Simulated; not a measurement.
# Molecular dynamics of HW$_{8}$C$_{8}$Cl

The input (input.yaml):

```yaml
crystal:
  lattice:
    - [5.79968, 0.0, 0.0]
    - [-2.89984, 5.02267, 0.0]
    - [0.0, 0.0, 19.256295]
  atoms:
    - { symbol: W, position: [0.0, 0.0, 0.0519311] }
    - { symbol: C, position: [0.3333333, 0.1666667, 0.1256091] }
    - { symbol: W, position: [0.0, 0.0, 0.199287] }
    - { symbol: C, position: [0.3333333, 0.1666667, 0.272965] }
    - { symbol: W, position: [0.0, 0.5, 0.0519311] }
    - { symbol: C, position: [0.3333333, 0.6666667, 0.1256091] }
    - { symbol: W, position: [0.0, 0.5, 0.199287] }
    - { symbol: C, position: [0.3333333, 0.6666667, 0.272965] }
    - { symbol: W, position: [0.5, 0.0, 0.0519311] }
    - { symbol: C, position: [0.8333333, 0.1666667, 0.1256091] }
    - { symbol: W, position: [0.5, 0.0, 0.199287] }
    - { symbol: C, position: [0.8333333, 0.1666667, 0.272965] }
    - { symbol: W, position: [0.5, 0.5, 0.0519311] }
    - { symbol: C, position: [0.8333333, 0.6666667, 0.1256091] }
    - { symbol: W, position: [0.5, 0.5, 0.199287] }
    - { symbol: C, position: [0.8333333, 0.6666667, 0.272965] }
    - { symbol: Cl, position: [0.8430782, 0.2123142, 0.4983872] }
    - { symbol: H, position: [0.795813, 0.3915003, 0.5217562] }
basis:
  ecutwfc: 420.0
kpoints:
  mp_grid: { grid: [3, 3, 1] }
hamiltonian:
  xc: pbesol
  pseudopotentials: { kind: paw, paw: { folder: soft_1 } }
scf:
  occupations: { method: fermi_dirac, width: 0.05 }
  lower_state_search: "off"
  max_iter: 70
md:
  timestep: 0.5
  n_steps: 200
  ensemble: nve
  initial_velocities: zero
  seed: 240459
  initial_site_velocities:
    - { site: 16, velocity: [0.0, 0.0, -0.007275] }
    - { site: 17, velocity: [0.0, 0.0, -0.007275] }
  constraints: [{ sites: [0, 4, 8, 12] }]
```

Run as:

```bash
$ dft run input.yaml --threads 2 --pin off --max-ram 5120MiB --backend cpu --events-out ev --progress --plain --runs-dir out
```

It starts from an unrelaxed structure (largest force component 5.51 eV/Å).

Output, in part (step lines):

```
md step     0: t =     0.00 fs  T =    55.3 K  F+E_penalty+E_count = -85092.57240402 eV  E_kin = 0.099993 eV  conserved = -85092.47241149 eV  (13 SCF iters)
md step     1: t =     0.50 fs  T =    62.1 K  F+E_penalty+E_count = -85092.58487686 eV  E_kin = 0.112458 eV  conserved = -85092.47241917 eV  (5 SCF iters)
md step     2: t =     1.00 fs  T =    82.7 K  F+E_penalty+E_count = -85092.62207581 eV  E_kin = 0.149634 eV  conserved = -85092.47244183 eV  (6 SCF iters)
md step     3: t =     1.50 fs  T =   116.7 K  F+E_penalty+E_count = -85092.68363885 eV  E_kin = 0.211160 eV  conserved = -85092.47247871 eV  (6 SCF iters)
md step     4: t =     2.00 fs  T =   163.8 K  F+E_penalty+E_count = -85092.76897619 eV  E_kin = 0.296447 eV  conserved = -85092.47252901 eV  (7 SCF iters)
md step     5: t =     2.50 fs  T =   223.6 K  F+E_penalty+E_count = -85092.87728509 eV  E_kin = 0.404693 eV  conserved = -85092.47259217 eV  (4 SCF iters)
md step     6: t =     3.00 fs  T =   295.6 K  F+E_penalty+E_count = -85093.00756185 eV  E_kin = 0.534894 eV  conserved = -85092.47266820 eV  (3 SCF iters)
md step     7: t =     3.50 fs  T =   379.0 K  F+E_penalty+E_count = -85093.15860490 eV  E_kin = 0.685847 eV  conserved = -85092.47275765 eV  (3 SCF iters)
[... lines left out ...]
md step   200: t =   100.00 fs  T =   670.4 K  F+E_penalty+E_count = -85093.68625924 eV  E_kin = 1.213103 eV  conserved = -85092.47315584 eV  (7 SCF iters)
```

The steps, from the saved trajectory:

| time (fs) | T (K) | potential energy less start (eV) | conserved less start (meV/atom) |
| --- | --- | --- | --- |
| 0 | 55 | 0.000 | 0.00 |
| 3 | 296 | -0.435 | -0.01 |
| 6 | 936 | -1.595 | -0.06 |
| 9 | 1725 | -3.024 | -0.14 |
| 12 | 2252 | -3.979 | -0.21 |
| 15 | 2149 | -3.793 | -0.22 |
| 18 | 1406 | -2.447 | -0.13 |
| 21 | 514 | -0.830 | -0.02 |
| 24 | 90 | -0.062 | 0.03 |
| 27 | 410 | -0.643 | -0.01 |
| 30 | 1236 | -2.139 | -0.12 |
| 33 | 1981 | -3.489 | -0.21 |
| 36 | 2175 | -3.839 | -0.20 |
| 39 | 1785 | -3.132 | -0.14 |
| 42 | 1106 | -1.903 | -0.07 |
| 45 | 494 | -0.795 | -0.03 |
| 48 | 193 | -0.250 | -0.01 |
| 51 | 311 | -0.463 | -0.01 |
| 54 | 827 | -1.398 | -0.05 |
| 57 | 1548 | -2.704 | -0.12 |
| 60 | 2105 | -3.713 | -0.20 |
| 63 | 2101 | -3.707 | -0.22 |
| 66 | 1483 | -2.587 | -0.14 |
| 69 | 690 | -1.148 | -0.03 |
| 72 | 297 | -0.437 | 0.02 |
| 75 | 555 | -0.904 | -0.02 |
| 78 | 1243 | -2.152 | -0.12 |
| 81 | 1834 | -3.222 | -0.19 |
| 84 | 1945 | -3.424 | -0.18 |
| 87 | 1599 | -2.797 | -0.12 |
| 90 | 1074 | -1.845 | -0.07 |
| 93 | 639 | -1.057 | -0.04 |
| 96 | 450 | -0.715 | -0.03 |
| 99 | 565 | -0.923 | -0.04 |

The run went to its last step. The conserved energy stayed within 0.24 meV per atom of its start (net change -0.041 meV per atom), so the integration is sound. A run of 0.1 ps of so small a system gives no equilibrium averages. Limits of this set-up: coarse k mesh, thin slab, slab without dipole correction, no dispersion correction for a molecule that may bind weakly, PAW files made for another functional.

Mean squared displacements from the first frame to the last: W 0.00 Å², C 0.00 Å², Cl 0.53 Å², H 2.02 Å².

Last frame:

```xyz
18
Lattice="5.7997 0.0000 0.0000 -2.8998 5.0227 0.0000 0.0000 0.0000 19.2563" Properties=species:S:1:pos:R:3
W 0.000 0.000 1.000
C 1.450 0.837 2.400
W 0.000 0.000 3.815
C 1.450 0.836 5.181
W -1.450 2.511 1.000
C 0.000 3.349 2.401
W -1.450 2.511 3.815
C -0.001 3.349 5.180
W 2.900 0.000 1.000
C 4.349 0.837 2.400
W 2.900 0.000 3.815
C 4.350 0.837 5.182
W 1.450 2.511 1.000
C 2.900 3.348 2.400
W 1.450 2.511 3.815
C 2.900 3.349 5.181
Cl 4.280 1.068 8.871
H 3.294 1.878 8.640
```

Run time: 29 min on 2 threads of Arm Neoverse V1, on a shared host, peak memory 1.1 GiB.
